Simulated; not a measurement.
# TiSiIr: one candidate structure, part 2 of 3

Where does TiSiIr go from the start given, structure listed in a database for this formula (Pnma, No. 62)?

DFT PBE, scalar-relativistic, plane waves, PAW. The steps go on from the part before.

**3. Relaxing cell and atoms**

Contents of input.yaml:

```yaml
crystal:
  lattice:
    - [6.26124255, 0.0, 0.0]
    - [0.0, 3.85645518, 0.0]
    - [0.0, 0.0, 7.20684568]
  atoms:
    - { symbol: Ti, position: [0.02309211, 0.25, 0.18003344] }
    - { symbol: Ti, position: [0.52309211, 0.25, 0.31996656] }
    - { symbol: Ti, position: [0.97690789, 0.75, 0.81996656] }
    - { symbol: Ti, position: [0.47690789, 0.75, 0.68003344] }
    - { symbol: Si, position: [0.77260632, 0.25, 0.62344623] }
    - { symbol: Si, position: [0.27260632, 0.25, 0.87655377] }
    - { symbol: Si, position: [0.22739368, 0.75, 0.37655377] }
    - { symbol: Si, position: [0.72739368, 0.75, 0.12344623] }
    - { symbol: Ir, position: [0.15637098, 0.25, 0.56223184] }
    - { symbol: Ir, position: [0.65637098, 0.25, 0.93776816] }
    - { symbol: Ir, position: [0.84362902, 0.75, 0.43776816] }
    - { symbol: Ir, position: [0.34362902, 0.75, 0.06223184] }
basis:
  ecutwfc: 420
kpoints:
  mp_grid: { grid: [6, 10, 6] }
hamiltonian:
  xc: pbe
scf:
  occupations: { method: gaussian, width: 0.1 }
output:
  forces: true
  stress: true
  eigenvalues: true
relax:
  adjacent_minimum: "off"
  f_tol: 0.01
  max_steps: 80
  cell: { stress_tol: 0.05 }
```

The run is started by

```sh
> dft run input.yaml --threads 1 --pin off --max-ram 2560MiB --backend cpu --events-out ev --progress --plain --runs-dir out
```

Log:

```text
Warning: RAYON_NUM_THREADS=1 ignored (pool sized by the plan → 1); use --threads N
Engine: dft, aarch64-unknown-linux-gnu
Pseudopotentials: kind: paw
Pseudopotential: Ti, paw, valence charge 12, recommended cutoff 420 eV (normal), Ti.paw
Pseudopotential: Si, paw, valence charge 4, recommended cutoff 420 eV (normal), Si.paw
Pseudopotential: Ir, paw, valence charge 17, recommended cutoff 420 eV (normal), Ir.paw
Functional definition: PBE
  parameter kappa = 0.804
  parameter beta = 0.06672455060314922
  exchange = pbe_x(kappa = kappa, mu = beta*pi^2/3)
  correlation = pbe_c(beta = beta)
Crystal: 12 atoms, lattice volume = 174.018 Å³
Basis set: ecut = 420 eV, 3401 PW (Γ), exchange–correlation on 90×54×100 points (8 copies of the dense FFT grid, shifted against one another)
Bands: 80, of which v1, the nominal top of the filled ones, is band 66 counted from 1 (65 counted from 0)
Symmetry: 8 space group operations
Space group: Pnma (ITA 62), of the structure as read, at distance tolerance 5.6e-5 Å
k-points: 96 of 360
Non-local potential: Ti, projectors of the file, l = 0: 3, l = 1: 2, l = 2: 3, l = 3: 1
Non-local potential: Si, projectors of the file, l = 0: 2, l = 1: 2, l = 2: 2
Non-local potential: Ir, projectors of the file, l = 0: 3, l = 1: 2, l = 2: 2, l = 3: 1
PAW form: soft (Blöchl's): semilocal exchange-correlation on the pseudo side does not see the compensation charge
PAW one-centre angular grid: Ti, 590 points (default); XC on 64 Gauss nodes
PAW one-centre angular grid: Si, 110 points (default); XC on 64 Gauss nodes
PAW one-centre angular grid: Ir, 590 points (default); XC on 64 Gauss nodes
Initial density: superposition of atomic densities (neutral atoms: chi_scale 0, normalization atom), corrected by the library's trained network
Initial wavefunctions: pseudopotential atomic-orbital guess
Functional: x = pbe(κ = 0.804, μ = 0.2195149727645171), c = pbe(β = 0.06672455060314922)
SCF iter   1: F=—  HF=-60295.122688 eV  |F-HF|=—  |Δ(HF+E_count)|=         —  Δρ=5.14e-3  dr2=3.26e-2  ethr=1.77e-3  ⟨swp⟩=5.7  Hψ=26296  notcnv=0
preconditioner: auto → Kerker (q_TF=auto, 2.605 Å⁻¹)  [metal: Δε(μ)=0.007 eV  Ē_g=5.415 eV  σ=0.100 eV  W_gap=0.04  n_scr=54 (ndim 8)  ℏωp=23.2 eV  f_vac=0.000  D(μ)=9.75/eV (n_scr^D=90)]
SCF iter   2: F=—  HF=-60295.121577 eV  |F-HF|=—  |Δ(HF+E_count)|=   1.11e-3  Δρ=2.60e-3  dr2=8.01e-3  ethr=2.47e-5  ⟨swp⟩=2.0  Hψ=11722  notcnv=0
SCF iter   3: F=—  HF=-60295.121192 eV  |F-HF|=—  |Δ(HF+E_count)|=   3.86e-4  Δρ=5.89e-4  dr2=5.94e-4  ethr=6.07e-6  ⟨swp⟩=2.7  Hψ=12208  notcnv=0
SCF iter   4: F=—  HF=-60295.121136 eV  |F-HF|=—  |Δ(HF+E_count)|=   5.60e-5  Δρ=1.70e-4  dr2=6.29e-5  ethr=4.50e-7  ⟨swp⟩=2.0  Hψ=9792  notcnv=0
SCF iter   5: F=—  HF=-60295.121012 eV  |F-HF|=—  |Δ(HF+E_count)|=   1.23e-4  Δρ=4.45e-5  dr2=3.65e-6  ethr=4.76e-8  ⟨swp⟩=2.0  Hψ=10341  notcnv=0
SCF iter   6: F=—  HF=-60295.121012 eV  |F-HF|=—  |Δ(HF+E_count)|=   3.25e-7  Δρ=9.43e-6  dr2=2.08e-7  ethr=2.76e-9  ⟨swp⟩=2.0  Hψ=10285  notcnv=0
SCF iter   7: F=-60295.121012 eV  HF=-60295.121012 eV  |F-HF|=8.47e-9  |Δ(HF+E_count)|=   1.73e-8  Δρ=2.48e-6  dr2=1.24e-8  ethr=7.58e-11  ⟨swp⟩=8.6  Hψ=27473  notcnv=0
SCF 1 converged in 7 iterations: F = -60295.121012 eV  dr2 = 1.24e-8
relax step   1: F+E_penalty+E_count = -60295.12101180 eV  Δ(F+E_penalty+E_count) = +0.000e0 eV  max|allowed force component| = 1.013e-1 eV/Å  Δτ_max = 0.0000 Å  P = +2.825 GPa  Ω = 174.018 Å³  (7 SCF iters, dr2 threshold 1.00e-7 eV, accepted)
Crystal: 12 atoms, lattice volume = 177.337 Å³
Basis set: ecut = 420 eV, 3485 PW (Γ), exchange–correlation on 90×54×100 points (8 copies of the dense FFT grid, shifted against one another)
Initial density: handed on by an earlier stage of this run
Initial wavefunctions: those handed on with the density
iter 1 solved again at ethr=1.93e-5 eV; its pass at ethr=3.10e-3 eV (dr2=2.55e-2 eV) is discarded
SCF iter   1: F=—  HF=-60295.139566 eV  |F-HF|=—  |Δ(HF+E_count)|=         —  Δρ=2.88e-3  dr2=2.65e-2  ethr=1.93e-5  ⟨swp⟩=1.0  Hψ=31240  notcnv=0
preconditioner: auto → Kerker (q_TF=auto, 2.597 Å⁻¹)  [metal: Δε(μ)=0.002 eV  Ē_g=5.344 eV  σ=0.100 eV  W_gap=0.01  n_scr=56 (ndim 8)  ℏωp=23.0 eV  f_vac=0.000  D(μ)=10.15/eV (n_scr^D=90)]
SCF iter   2: F=—  HF=-60295.136361 eV  |F-HF|=—  |Δ(HF+E_count)|=   3.20e-3  Δρ=1.30e-3  dr2=5.30e-3  ethr=1.93e-5  ⟨swp⟩=1.0  Hψ=7681  notcnv=0
SCF iter   3: F=—  HF=-60295.135647 eV  |F-HF|=—  |Δ(HF+E_count)|=   7.15e-4  Δρ=2.33e-4  dr2=1.02e-4  ethr=4.02e-6  ⟨swp⟩=2.0  Hψ=10179  notcnv=0
SCF iter   4: F=—  HF=-60295.135538 eV  |F-HF|=—  |Δ(HF+E_count)|=   1.09e-4  Δρ=4.61e-5  dr2=6.47e-6  ethr=7.70e-8  ⟨swp⟩=2.0  Hψ=10968  notcnv=0
iter 5 did not close the SCF: its close was put off for the readings that it lacked (scf_convergence_deferred on its scf_iter line)
SCF iter   5: F=-60295.135536 eV  HF=-60295.135536 eV  |F-HF|=3.03e-7  |Δ(HF+E_count)|=   1.16e-6  Δρ=1.33e-5  dr2=4.03e-7  ethr=4.90e-9  ⟨swp⟩=2.0  Hψ=10991  notcnv=0
SCF iter   6: F=-60295.135536 eV  HF=-60295.135536 eV  |F-HF|=1.28e-8  |Δ(HF+E_count)|=   6.07e-8  Δρ=3.32e-6  dr2=2.18e-8  ethr=3.05e-10  ⟨swp⟩=2.0  Hψ=23671  notcnv=0
SCF 2 converged in 6 iterations: F = -60295.135536 eV  dr2 = 2.18e-8
relax step   2: F+E_penalty+E_count = -60295.13553636 eV  Δ(F+E_penalty+E_count) = -1.452e-2 eV  max|allowed force component| = 4.749e-2 eV/Å  Δτ_max = 0.0081 Å  P = -1.379 GPa  Ω = 177.337 Å³  energy of the carried Pulay correction = -9.321e-4 eV  (6 SCF iters, dr2 threshold 1.20e-6 eV, accepted)
Crystal: 12 atoms, lattice volume = 176.206 Å³
Basis set: ecut = 420 eV, 3449 PW (Γ), exchange–correlation on 90×54×100 points (8 copies of the dense FFT grid, shifted against one another)
iter 1 solved again at ethr=3.13e-6 eV; its pass at ethr=3.10e-3 eV (dr2=4.14e-3 eV) is discarded
SCF iter   1: F=—  HF=-60295.142496 eV  |F-HF|=—  |Δ(HF+E_count)|=         —  Δρ=1.24e-3  dr2=4.02e-3  ethr=3.13e-6  ⟨swp⟩=2.8  Hψ=30444  notcnv=0
preconditioner: auto → Kerker (q_TF=auto, 2.600 Å⁻¹)  [metal: Δε(μ)=0.003 eV  Ē_g=5.361 eV  σ=0.100 eV  W_gap=0.02  n_scr=54 (ndim 8)  ℏωp=23.1 eV  f_vac=0.000  D(μ)=9.92/eV (n_scr^D=90)]
SCF iter   2: F=—  HF=-60295.141969 eV  |F-HF|=—  |Δ(HF+E_count)|=   5.27e-4  Δρ=5.89e-4  dr2=8.72e-4  ethr=3.04e-6  ⟨swp⟩=1.0  Hψ=7680  notcnv=0
SCF iter   3: F=—  HF=-60295.141686 eV  |F-HF|=—  |Δ(HF+E_count)|=   2.83e-4  Δρ=1.22e-4  dr2=4.69e-5  ethr=6.61e-7  ⟨swp⟩=2.5  Hψ=10233  notcnv=0
SCF iter   4: F=—  HF=-60295.141671 eV  |F-HF|=—  |Δ(HF+E_count)|=   1.46e-5  Δρ=2.79e-5  dr2=2.30e-6  ethr=3.55e-8  ⟨swp⟩=2.0  Hψ=10850  notcnv=0
iter 5 did not close the SCF: its close was put off for the readings that it lacked (scf_convergence_deferred on its scf_iter line)
SCF iter   5: F=-60295.141671 eV  HF=-60295.141671 eV  |F-HF|=4.93e-8  |Δ(HF+E_count)|=   4.49e-7  Δρ=6.47e-6  dr2=8.41e-8  ethr=1.74e-9  ⟨swp⟩=2.0  Hψ=10728  notcnv=0
SCF iter   6: F=-60295.141671 eV  HF=-60295.141671 eV  |F-HF|=8.53e-9  |Δ(HF+E_count)|=   1.67e-8  Δρ=2.40e-6  dr2=1.18e-8  ethr=6.37e-11  ⟨swp⟩=1.6  Hψ=21132  notcnv=0
SCF 3 converged in 6 iterations: F = -60295.141671 eV  dr2 = 1.18e-8
relax step   3: F+E_penalty+E_count = -60295.14167100 eV  Δ(F+E_penalty+E_count) = -6.135e-3 eV  max|allowed force component| = 2.176e-2 eV/Å  Δτ_max = 0.0086 Å  P = -0.075 GPa  Ω = 176.206 Å³  energy of the carried Pulay correction = -6.164e-4 eV  (6 SCF iters, dr2 threshold 1.20e-6 eV, accepted)
[... 11 lines left out ...]
relax step   4: F+E_penalty+E_count = -60295.14195282 eV  Δ(F+E_penalty+E_count) = -2.818e-4 eV  max|allowed force component| = 1.030e-2 eV/Å  Δτ_max = 0.0031 Å  P = +0.039 GPa  Ω = 176.119 Å³  energy of the carried Pulay correction = -5.920e-4 eV  (6 SCF iters, dr2 threshold 6.55e-8 eV, accepted)
[... 11 lines left out ...]
relax step   5: F+E_penalty+E_count = -60295.14193958 eV  Δ(F+E_penalty+E_count) = +1.324e-5 eV  max|allowed force component| = 1.272e-2 eV/Å  Δτ_max = 0.0017 Å  P = -0.010 GPa  Ω = 176.141 Å³  energy of the carried Pulay correction = -5.983e-4 eV  (6 SCF iters, dr2 threshold 9.96e-9 eV, rejected (line search))
[... 10 lines left out ...]
relax step   6: F+E_penalty+E_count = -60295.14197789 eV  Δ(F+E_penalty+E_count) = -2.507e-5 eV  max|allowed force component| = 1.212e-4 eV/Å  Δτ_max = 0.0008 Å  P = +0.000 GPa  Ω = 176.142 Å³  energy of the carried Pulay correction = -5.985e-4 eV  (6 SCF iters, accepted)
Initial wavefunctions: pseudopotential atomic-orbital guess (no wavefunctions were taken with the density)
iter 1 solved again at ethr=2.70e-7 eV; its pass at ethr=3.10e-3 eV (dr2=3.57e-4 eV) is discarded
SCF iter   1: F=—  HF=-60295.142577 eV  |F-HF|=—  |Δ(HF+E_count)|=         —  Δρ=1.38e-4  dr2=8.39e-7  ethr=2.70e-7  ⟨swp⟩=3.0  Hψ=44997  notcnv=0
SCF iter   2: F=—  HF=-60295.142536 eV  |F-HF|=—  |Δ(HF+E_count)|=   4.11e-5  Δρ=7.02e-5  dr2=2.16e-7  ethr=6.36e-10  ⟨swp⟩=2.0  Hψ=11560  notcnv=0
SCF iter   3: F=—  HF=-60295.142558 eV  |F-HF|=—  |Δ(HF+E_count)|=   2.19e-5  Δρ=9.50e-7  dr2=4.93e-10  ethr=1.64e-10  ⟨swp⟩=1.0  Hψ=7749  notcnv=0
iter 4 did not close the SCF: its close was put off for the readings that it lacked (scf_convergence_deferred on its scf_iter line)
SCF iter   4: F=-60295.142558 eV  HF=-60295.142558 eV  |F-HF|=1.46e-11  |Δ(HF+E_count)|=   1.11e-9  Δρ=2.15e-7  dr2=2.74e-11  ethr=1.00e-12  ⟨swp⟩=2.2  Hψ=13932  notcnv=0
iter 5 did not close the SCF: its close was put off for the readings that it lacked (scf_convergence_deferred on its scf_iter line)
SCF iter   5: F=-60295.142558 eV  HF=-60295.142558 eV  |F-HF|=1.46e-11  |Δ(HF+E_count)|=  2.91e-11  Δρ=8.02e-8  dr2=4.84e-12  ethr=1.00e-12  ⟨swp⟩=1.0  Hψ=7680  notcnv=0
iter 6 did not close the SCF: its close was put off for the readings that it lacked (scf_convergence_deferred on its scf_iter line)
SCF iter   6: F=-60295.142558 eV  HF=-60295.142558 eV  |F-HF|=0.00e0  |Δ(HF+E_count)|=  1.46e-11  Δρ=1.52e-8  dr2=5.44e-13  ethr=1.00e-12  ⟨swp⟩=1.0  Hψ=7680  notcnv=0
iter 7 did not close the SCF: its close was put off for the readings that it lacked (scf_convergence_deferred on its scf_iter line)
SCF iter   7: F=-60295.142558 eV  HF=-60295.142558 eV  |F-HF|=1.46e-11  |Δ(HF+E_count)|=  1.46e-11  Δρ=3.82e-9  dr2=4.28e-14  ethr=1.00e-12  ⟨swp⟩=1.0  Hψ=7680  notcnv=0
SCF iter   8: F=-60295.142558 eV  HF=-60295.142558 eV  |F-HF|=1.46e-11  |Δ(HF+E_count)|=  2.91e-11  Δρ=7.65e-10  dr2=1.04e-15  ethr=1.00e-12  ⟨swp⟩=1.0  Hψ=15758  notcnv=0
SCF 7 converged in 8 iterations: F = -60295.142558 eV  dr2 = 1.04e-15
relax step   7: F+E_penalty+E_count = -60295.14255777 eV  Δ(F+E_penalty+E_count) = -5.799e-4 eV  max|allowed force component| = 1.260e-4 eV/Å  Δτ_max = 0.0000 Å  P = -0.002 GPa  Ω = 176.142 Å³  stress off target by 2.15e-3 GPa  SCF on the basis re-selected at this cell (its energy is not comparable with the rows above)  (8 SCF iters)
basis re-selected at this cell: Δ(F+E_penalty+E_count) = -5.799e-4 eV, ΔP = -0.002 GPa vs the last step (what re-selecting the basis moved, of the pressure what is left beyond the Pulay correction that the steps carried, after the strain that the cell walked since its last selection, with what the two solves' SCF thresholds leave and, on support functions, any second-order correction that the steps lacked; it is no measure of the basis error at this ecutwfc). This SCF's stress stands 2.15e-3 GPa from its target on what of the cell is left free (relax.cell.stress_tol is 5.00e-2 GPa) and its largest allowed force component is 1.26e-4 eV/Å (relax.f_tol is 1.00e-2 eV/Å): within both
SCF converged after 8 iterations
Free energy (F): -60295.142558 eV
Harris-Foulkes:  -60295.142558 eV  (|F-HF|=1.46e-11)
Internal energy: -60295.092667 eV  (E = F + TS)
E sigma→0 (E₀):  -60295.117612 eV
Entropy (-TS):   -0.049891 eV (-4.158 meV/atom)
Fermi energy:    16.877002 eV
--- Per-component energies (eV) ---
  E_band       = -1222.033083
  E_kinetic    = 3758.191586
  E_local      = -9655.211598  (includes V_loc(G=0)·N_el)
  E_nonlocal   = 419.157496
  E_hartree    = 3882.701103
  E_xc         = -1694.412592
  E_vxc        = -1891.236097  (∫ρ·V_xc dr)
  E_paw        = -43133.625108  (= ΣΔE_a)
  E_vpaw       = -1618.337418  (= ΣTr[D̂ρ^β])
  E_aug_tail   = 0.000742  (compensation charges beyond the density's cutoff)
  E_ewald      = -13871.894296
  E_smearing   = -0.049891  (= −TS)
  E_closure    = -0.000000  (closes the sum)
  Σ components = -60295.142558   (vs F -60295.142558, Δ=0.00e0)
--- Forces (eV/Å), atoms counted from 1 ---
  atom   1  Ti    -0.00009640    -0.00000000     0.00012602
  atom   2  Ti    -0.00009640     0.00000000    -0.00012602
  atom   3  Ti     0.00009640     0.00000000    -0.00012602
  atom   4  Ti     0.00009640    -0.00000000     0.00012602
  atom   5  Si    -0.00008435    -0.00000000    -0.00001173
  atom   6  Si    -0.00008435    -0.00000000     0.00001173
  atom   7  Si     0.00008435     0.00000000     0.00001173
  atom   8  Si     0.00008435     0.00000000    -0.00001173
  atom   9  Ir    -0.00010782     0.00000000    -0.00002723
  atom  10  Ir    -0.00010782     0.00000000     0.00002723
  atom  11  Ir     0.00010782    -0.00000000     0.00002723
  atom  12  Ir     0.00010782    -0.00000000    -0.00002723
  max |Σ_I F_I| component: 1.73e-18 eV/Å
--- Stress (GPa, compression-positive) ---
       -0.002093       0.000000      -0.000000
        0.000000      -0.002152       0.000000
       -0.000000       0.000000      -0.001381
  P = ⅓ Tr σ = -0.0019 GPa (-0.019 kbar)
--- Band table (eV; the first three rows and the last of 96) ---
  k-point 0: bands = ["-75.3873", "-75.3872", "-75.3784", "-75.3783", "-40.3060", "-40.2976", "-40.2965", "-40.2873", "-32.3561", "-32.3535", "-32.3504", "-32.3482", "-32.3225", "-32.3222", "-32.3120", "-32.3112", "-32.2279", "-32.2266", "-32.2252", "-32.2250", "-16.6342", "-16.6173", "-16.5937", "-16.5835", "-16.5606", "-16.5500", "-16.5496", "-16.5491", "-16.5376", "-16.5159", "-16.4714", "-16.4687", "5.4814", "7.5371", "7.7184", "7.8398", "10.6512", "10.8500", "11.2026", "11.3186", "11.5147", "11.6927", "11.8056", "11.8806", "12.2492", "12.4200", "12.5736", "12.7491", "13.2383", "13.5399", "13.6093", "13.7597", "13.8096", "14.0227", "14.0591", "14.7075", "14.7358", "15.0510", "15.1424", "15.1807", "15.8979", "15.9499", "16.1741", "16.3675", "16.6935", "16.9527", "17.1390", "17.4001", "17.5322", "17.6036", "17.8026", "18.1541", "18.1886", "18.3507", "18.5616", "18.5815", "18.6412", "18.8017", "18.9618", "19.3116"]
  k-point 1: bands = ["-75.3873", "-75.3872", "-75.3784", "-75.3783", "-40.3058", "-40.2996", "-40.2944", "-40.2876", "-32.3559", "-32.3537", "-32.3502", "-32.3484", "-32.3225", "-32.3222", "-32.3119", "-32.3112", "-32.2278", "-32.2267", "-32.2252", "-32.2250", "-16.6332", "-16.6185", "-16.5933", "-16.5846", "-16.5594", "-16.5498", "-16.5496", "-16.5496", "-16.5358", "-16.5171", "-16.4716", "-16.4693", "5.5642", "7.1851", "7.7581", "8.0219", "10.6923", "10.9589", "11.1624", "11.2525", "11.4762", "11.7066", "11.8366", "11.8819", "12.3309", "12.3908", "12.5633", "12.8286", "13.2216", "13.4359", "13.4991", "13.6494", "13.9024", "14.0474", "14.2705", "14.6614", "14.8914", "15.0324", "15.0453", "15.1570", "15.8296", "16.0371", "16.0877", "16.1866", "16.8780", "17.0572", "17.0889", "17.2908", "17.5189", "17.5820", "17.9111", "18.1211", "18.1454", "18.3372", "18.4147", "18.5854", "18.8846", "18.9165", "19.0099", "19.1741"]
  k-point 2: bands = ["-75.3873", "-75.3872", "-75.3784", "-75.3783", "-40.3050", "-40.3018", "-40.2921", "-40.2886", "-32.3555", "-32.3542", "-32.3498", "-32.3487", "-32.3224", "-32.3223", "-32.3118", "-32.3114", "-32.2276", "-32.2269", "-32.2251", "-32.2251", "-16.6303", "-16.6219", "-16.5920", "-16.5871", "-16.5567", "-16.5512", "-16.5493", "-16.5493", "-16.5313", "-16.5206", "-16.4719", "-16.4704", "5.8063", "6.6694", "7.8655", "8.0877", "10.8487", "11.0525", "11.0772", "11.3153", "11.3446", "11.7201", "11.7846", "12.0614", "12.1380", "12.4791", "12.6881", "13.0255", "13.1841", "13.2336", "13.3496", "13.4452", "14.0861", "14.1666", "14.5294", "14.5987", "14.7349", "15.0018", "15.1360", "15.2702", "15.5594", "15.8905", "16.1909", "16.2207", "16.8664", "16.9450", "17.1765", "17.3366", "17.4679", "17.6674", "17.8747", "18.0694", "18.2203", "18.3573", "18.4263", "18.5454", "18.6973", "18.8553", "19.1483", "19.5636"]
  k-point 95: bands = ["-75.3827", "-75.3827", "-75.3827", "-75.3827", "-40.2959", "-40.2959", "-40.2959", "-40.2959", "-32.3499", "-32.3499", "-32.3499", "-32.3499", "-32.3326", "-32.3326", "-32.3326", "-32.3326", "-32.2186", "-32.2186", "-32.2186", "-32.2186", "-16.6053", "-16.6053", "-16.6053", "-16.6053", "-16.5769", "-16.5769", "-16.5769", "-16.5769", "-16.4924", "-16.4924", "-16.4924", "-16.4924", "7.9206", "7.9206", "7.9206", "7.9206", "10.5796", "10.5796", "10.5796", "10.5796", "12.1167", "12.1167", "12.1167", "12.1167", "12.7304", "12.7304", "12.7304", "12.7304", "13.5139", "13.5139", "13.5139", "13.5139", "13.9646", "13.9646", "13.9646", "13.9646", "14.6237", "14.6237", "14.6237", "14.6237", "15.5498", "15.5498", "15.5498", "15.5498", "16.8143", "16.8143", "16.8143", "16.8143", "17.8238", "17.8238", "17.8238", "17.8238", "18.3887", "18.3887", "18.3887", "18.3887", "18.9587", "18.9587", "18.9587", "18.9587"]
--- Relaxed structure (6 steps of the walk, 5 accepted, 1 SCFs on fresh bases) ---
  F+E_penalty+E_count = -60295.14255777 eV   max|allowed force component| = 1.260e-4 eV/Å   (the final SCF, on the basis selected at the relaxed cell)
  cell:  # Å, volume = 176.1422 Å³
    - [6.274478246360546, 1.403943694289121e-33, -2.3759047134123584e-33]
    - [8.647238769355161e-34, 3.875259364588748, 2.150799368494688e-18]
    - [-2.7347253333841048e-33, 4.0193593374998505e-18, 7.244111237381477]
  atoms:
    - { symbol: Ti, position: [0.023092977531628686, 0.25, 0.1797580909141335] }
    - { symbol: Ti, position: [0.5230929775316286, 0.25, 0.32024190908586647] }
    - { symbol: Ti, position: [0.9769070224683712, 0.7499999999999999, 0.8202419090858661] }
    - { symbol: Ti, position: [0.47690702246837124, 0.7499999999999999, 0.6797580909141336] }
    - { symbol: Si, position: [0.7717344067930483, 0.25, 0.624106441975603] }
    - { symbol: Si, position: [0.27173440679304817, 0.25, 0.8758935580243968] }
    - { symbol: Si, position: [0.22826559320695183, 0.7499999999999999, 0.37589355802439683] }
    - { symbol: Si, position: [0.7282655932069517, 0.7499999999999999, 0.12410644197560304] }
    - { symbol: Ir, position: [0.15649641429608876, 0.25, 0.5611851245338625] }
    - { symbol: Ir, position: [0.656496414296089, 0.25, 0.9388148754661373] }
    - { symbol: Ir, position: [0.843503585703911, 0.7499999999999999, 0.4388148754661374] }
    - { symbol: Ir, position: [0.34350358570391115, 0.7499999999999999, 0.06118512453386254] }
```

It took 13 min on 1 thread of Arm Neoverse V1, shared host; peak memory 1.1 GiB.

Step by step:

| step | energy from step 1 (eV/cell) | largest force component (eV/Å) | pressure (GPa) | volume (Å³) |
| --- | --- | --- | --- | --- |
| 1 | 0.0000 | 0.1013 | 2.83 | 174.02 |
| 2 | -0.0145 | 0.0475 | -1.38 | 177.34 |
| 3 | -0.0207 | 0.0218 | -0.07 | 176.21 |
| 4 | -0.0209 | 0.0103 | 0.04 | 176.12 |
| 5 | -0.0209 | 0.0127 | -0.01 | 176.14 |
| 6 | -0.0210 | 0.0001 | 0.00 | 176.14 |
| 7 | -0.0215 | 0.0001 | 0.00 | 176.14 |

Step 1 is the start. Step 7 repeats the geometry before it on a plane-wave basis chosen anew for that cell, so its energy need not be comparable with the rows above. Step 5 was tried and not accepted.

|  | before | after | change |
| --- | --- | --- | --- |
| a (Å) | 6.261 | 6.274 | +0.2 % |
| b (Å) | 3.856 | 3.875 | +0.5 % |
| c (Å) | 7.207 | 7.244 | +0.5 % |
| volume (Å³/atom) | 14.50 | 14.68 | +1.2 % |
| shortest distance (Å) | 2.379 | 2.392 | +0.5 % |
| space group (0.01 Å) | Pnma | Pnma | same |

The run keeps the 8 symmetry operations of the start, so it could not have lowered the symmetry.

(Continued in part 3 of 3.)
